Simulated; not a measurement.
**Ag: how the settings move a relaxation**

Aim: see which settings change the result for Ag, by how much, and at what cost.

Method: reference: DFT, PBEsol, PAW with the program's default frozen-core files, scalar-relativistic; relaxation of cell and atoms.

## Step 1: The structure to begin with

The structure is hexagonal, space group P6_3/mmc (No. 194). Conventional cell: a = 2.866 Å, b = 2.866 Å, c = 4.694 Å, α = 90.00°, β = 90.00°, γ = 120.00°. Ag (site symmetry -6m2) has 12 Ag at 2.87 Å as nearest neighbours.

Coordinates:

```
CELL_PARAMETERS angstrom
2.86645 0.00000 0.00000
-1.43322 2.48242 0.00000
0.00000 0.00000 4.69352
ATOMIC_POSITIONS crystal
Ag 0.33333 0.66667 0.25000
Ag 0.66667 0.33333 0.75000
```

## Step 2: Baseline

The input, input.yaml:

```yaml
crystal:
  lattice:
    - [2.86644800695, 0.0, 0.0]
    - [-1.43322400347, 2.48241679265, 0.0]
    - [0.0, 0.0, 4.69351557638]
  atoms:
    - { symbol: Ag, position: [0.333333333333, 0.666666666667, 0.25] }
    - { symbol: Ag, position: [0.666666666667, 0.333333333333, 0.75] }
kpoints:
  mp_grid: { grid: [18, 18, 10] }
scf:
  occupations: { method: fermi_dirac, width: 0.08 }
hamiltonian:
  xc: pbesol
  pseudopotentials: { kind: paw }
relax:
  f_tol: 0.002
  max_steps: 80
  cell: { p_target: 2 }
output:
  forces: true
  stress: true
```

Launch:

```sh
> dft run input.yaml --threads 1 --pin off --max-ram 2560MiB --backend cpu --events-out ev --progress --plain --runs-dir out
```

From the output:

```text
[...]
Basis set: ecut = 420 eV, 663 PW (Γ), exchange–correlation on 40×40×64 points (8 copies of the dense FFT grid, shifted against one another)
[...]
k-points: 222 of 3240
[...]
SCF iter   1: F=—  HF=-15044.496527 eV  |F-HF|=—  |Δ(HF+E_count)|=         —  Δρ=9.95e-3  dr2=3.02e-2  ethr=1.77e-3  ⟨swp⟩=4.5  Hψ=18780  notcnv=0
preconditioner: auto → Kerker (q_TF=auto, 2.788 Å⁻¹)  [metal: Δε(μ)=0.034 eV  Ē_g=11.431 eV  σ=0.080 eV  W_gap=0.11  n_scr=10 (ndim 8)  ℏωp=30.1 eV  f_vac=0.000  D(μ)=0.72/eV (n_scr^D=2)]
SCF iter   2: F=—  HF=-15044.488663 eV  |F-HF|=—  |Δ(HF+E_count)|=   7.86e-3  Δρ=2.69e-3  dr2=2.11e-3  ethr=7.94e-5  ⟨swp⟩=2.4  Hψ=9565  notcnv=0
[...]
relax step   1: F+E_penalty+E_count = -15044.48808532 eV  Δ(F+E_penalty+E_count) = +0.000e0 eV  max|allowed force component| = 9.252e-18 eV/Å  Δτ_max = 0.0000 Å  P = -0.021 GPa  Ω = 33.398 Å³  (6 SCF iters, dr2 threshold 1.00e-7 eV, accepted)
[...]
Basis set: ecut = 420 eV, 627 PW (Γ), exchange–correlation on 40×40×64 points (8 copies of the dense FFT grid, shifted against one another)
[...]
relax step   2: F+E_penalty+E_count = -15044.47465148 eV  Δ(F+E_penalty+E_count) = +1.343e-2 eV  max|allowed force component| = 1.156e-17 eV/Å  Δτ_max = 0.0000 Å  P = +4.233 GPa  Ω = 32.313 Å³  energy of the carried Pulay correction = +3.062e-4 eV  (5 SCF iter
[...]
relax step   3: F+E_penalty+E_count = -15044.48518024 eV  Δ(F+E_penalty+E_count) = +2.905e-3 eV  max|allowed force component| = 8.674e-18 eV/Å  Δτ_max = 0.0000 Å  P = +1.920 GPa  Ω = 32.873 Å³  energy of the carried Pulay correction = +1.467e-4 eV  (8 SCF iter
[...]
relax step   4: F+E_penalty+E_count = -15044.48493965 eV  Δ(F+E_penalty+E_count) = +2.406e-4 eV  max|allowed force component| = 6.939e-18 eV/Å  Δτ_max = 0.0000 Å  P = +1.999 GPa  Ω = 32.853 Å³  energy of the carried Pulay correction = +1.524e-4 eV  (4 SCF iter
[...]
SCF iter   4: F=—  HF=-15044.484771 eV  |F-HF|=—  |Δ(HF+E_count)|=  6.11e-10  Δρ=3.96e-7  dr2=2.92e-11  ethr=6.69e-12  ⟨swp⟩=2.5  Hψ=8160  notcnv=0
SCF iter   5: F=-15044.484771 eV  HF=-15044.484771 eV  |F-HF|=1.82e-12  |Δ(HF+E_count)|=  2.00e-11  Δρ=6.81e-8  dr2=1.62e-12  ethr=1.00e-12  ⟨swp⟩=4.5  Hψ=19019  notcnv=0
[...]
relax step   5: F+E_penalty+E_count = -15044.48477080 eV  Δ(F+E_penalty+E_count) = +1.688e-4 eV  max|allowed force component| = 8.095e-18 eV/Å  Δτ_max = 0.0000 Å  P = +2.005 GPa  Ω = 32.853 Å³  stress off target by 6.95e-3 GPa  SCF on the basis re-selected at 
[...]
SCF converged after 5 iterations
Free energy (F): -15044.484771 eV
[...]
E sigma→0 (E₀):  -15044.477677 eV
[...]
Fermi energy:    18.004705 eV
[...]
  P = ⅓ Tr σ = 2.0046 GPa (20.046 kbar)
--- Relaxed structure (4 steps of the walk, 3 accepted, 1 SCFs on fresh bases) ---
[...]
```

Wall time 8.9 s (1 thread of AMD EPYC 9R45 (Zen 5), shared host); peak memory 0.47 GiB.

## Step 3: Variant: hubbard.sites [{species: Ag, l: d, u_eff: 1.0}], hubbard.double_counting amf

input.yaml: that of step 2 with these lines changed.

```diff
@@ -15,2 +15,3 @@
   pseudopotentials: { kind: paw }
+  hubbard: { sites: [{ species: Ag, l: d, u_eff: 1.0 }], double_counting: amf }
 relax:
```

Launch:

```sh
> dft run input.yaml --threads 1 --pin off --max-ram 2560MiB --backend cpu --events-out ev --progress --plain --runs-dir out
```

Standard output, shortened:

```text
Ag: projections on atomic orbitals take those of the free atom [Ar 3d10] 4s2 4p6 4d10 5s1, of charge +0.00 (hamiltonian.pseudopotentials.projection_atoms); the dataset's partial waves leave at most 1.2e-5 of an orbital's norm unspanned inside its sphere
[...]
Pseudopotentials: kind: paw
Pseudopotential: Ag, paw, valence charge 19, recommended cutoff 420 eV (normal), Ag.paw
Functional definition: PBEsol
[...]
Crystal: 2 atoms, lattice volume = 33.398 Å³
Basis set: ecut = 420 eV, 663 PW (Γ), exchange–correlation on 40×40×64 points (8 copies of the dense FFT grid, shifted against one another)
Bands: 23, of which v1, the nominal top of the filled ones, is band 19 counted from 1 (18 counted from 0)
Symmetry: 24 space group operations
Space group: P63/mmc (ITA 194), of the structure as read, at distance tolerance 3.2e-5 Å
k-points: 222 of 3240
[...]
SCF iter   1: F=—  HF=-15045.172475 eV  |F-HF|=—  |Δ(HF+E_count)|=         —  Δρ=8.38e-2  dr2=2.47e0  ethr=3.10e-3  ⟨swp⟩=4.2  Hψ=18638  notcnv=0
[...]
relax step   1: F+E_penalty+E_count = -15044.48812959 eV  Δ(F+E_penalty+E_count) = +0.000e0 eV  max|allowed force component| = 1.619e-17 eV/Å  Δτ_max = 0.0000 Å  P = -0.021 GPa  Ω = 33.398 Å³  (7 SCF iters, dr2 threshold 1.00e-7 eV, accepted)
[...]
relax step   5: F+E_penalty+E_count = -15044.48481581 eV  Δ(F+E_penalty+E_count) = +1.685e-4 eV  max|allowed force component| = 9.252e-18 eV/Å  Δτ_max = 0.0000 Å  P = +2.005 GPa  Ω = 32.853 Å³  stress off target by 7.25e-3 GPa  SCF on the basis re-selected at this cell (its energy is not [...]
SCF converged after 5 iterations
Free energy (F): -15044.484816 eV
[...]
E sigma→0 (E₀):  -15044.477721 eV
Entropy (-TS):   -0.014190 eV (-7.095 meV/atom)
Fermi energy:    18.004784 eV
[...]
DFT+U double counting: amf (around mean field; hamiltonian.hubbard.double_counting)
--- Forces (eV/Å), atoms counted from 1 ---
  atom   1  Ag    -0.00000000     0.00000000    -0.00000000
  atom   2  Ag     0.00000000    -0.00000000     0.00000000
[...]
--- Stress (GPa, compression-positive) ---
        2.003242      -0.000000       0.000000
       -0.000000       2.003242       0.000000
        0.000000       0.000000       2.007252
  P = ⅓ Tr σ = 2.0046 GPa (20.046 kbar)
Occupation matrices written to <dir>
--- Relaxed structure (4 steps of the walk, 3 accepted, 1 SCFs on fresh bases) ---
  F+E_penalty+E_count = -15044.48481581 eV   max|allowed force component| = 9.252e-18 eV/Å   (the final SCF, on the basis selected at the relaxed cell)
  cell:  # Å, volume = 32.8533 Å³
    - [2.8506306392957366, -2.870880471784904e-12, -2.8571143761552427e-35]
    - [-1.425315319645382, 2.468718550437818, 1.4285571880751295e-35]
    - [-4.678232710120422e-35, 0.0, 4.668377504041461]
  atoms:
    - { symbol: Ag, position: [0.33333333333333326, 0.6666666666666665, 0.24999999999999994] }
    - { symbol: Ag, position: [0.6666666666666666, 0.33333333333333326, 0.7499999999999998] }
```

Wall time 17 s (1 thread of AMD EPYC 9R45 (Zen 5), shared host); peak memory 0.53 GiB.

Changing the Hubbard U hardly moves the energy: 0.0 meV/atom. Cost: 29 SCF cycles against 28, 17 s against 8.9 s.

## Step 4: All runs together

| run | ending | energy change | pressure (GPa) | gap (eV) | force (eV/Å) | cycles | time |
| --- | --- | --- | --- | --- | --- | --- | --- |
| reference | converged | 0 | 2.0 | 0.00 | 0.00 | 28 | 8.9 s |
| 1: hubbard.sites [{species: Ag, l: d, u_eff: 1.0}], hubbard.double_counting amf | converged | 0.0 meV/atom (with the U term) | 2.0 | 0.00 | 0.00 | 29 | 17 s |

Changing the Hubbard U hardly moves the energy: 0.0 meV/atom. Cost: 29 SCF cycles against 28, 17 s against 8.9 s.
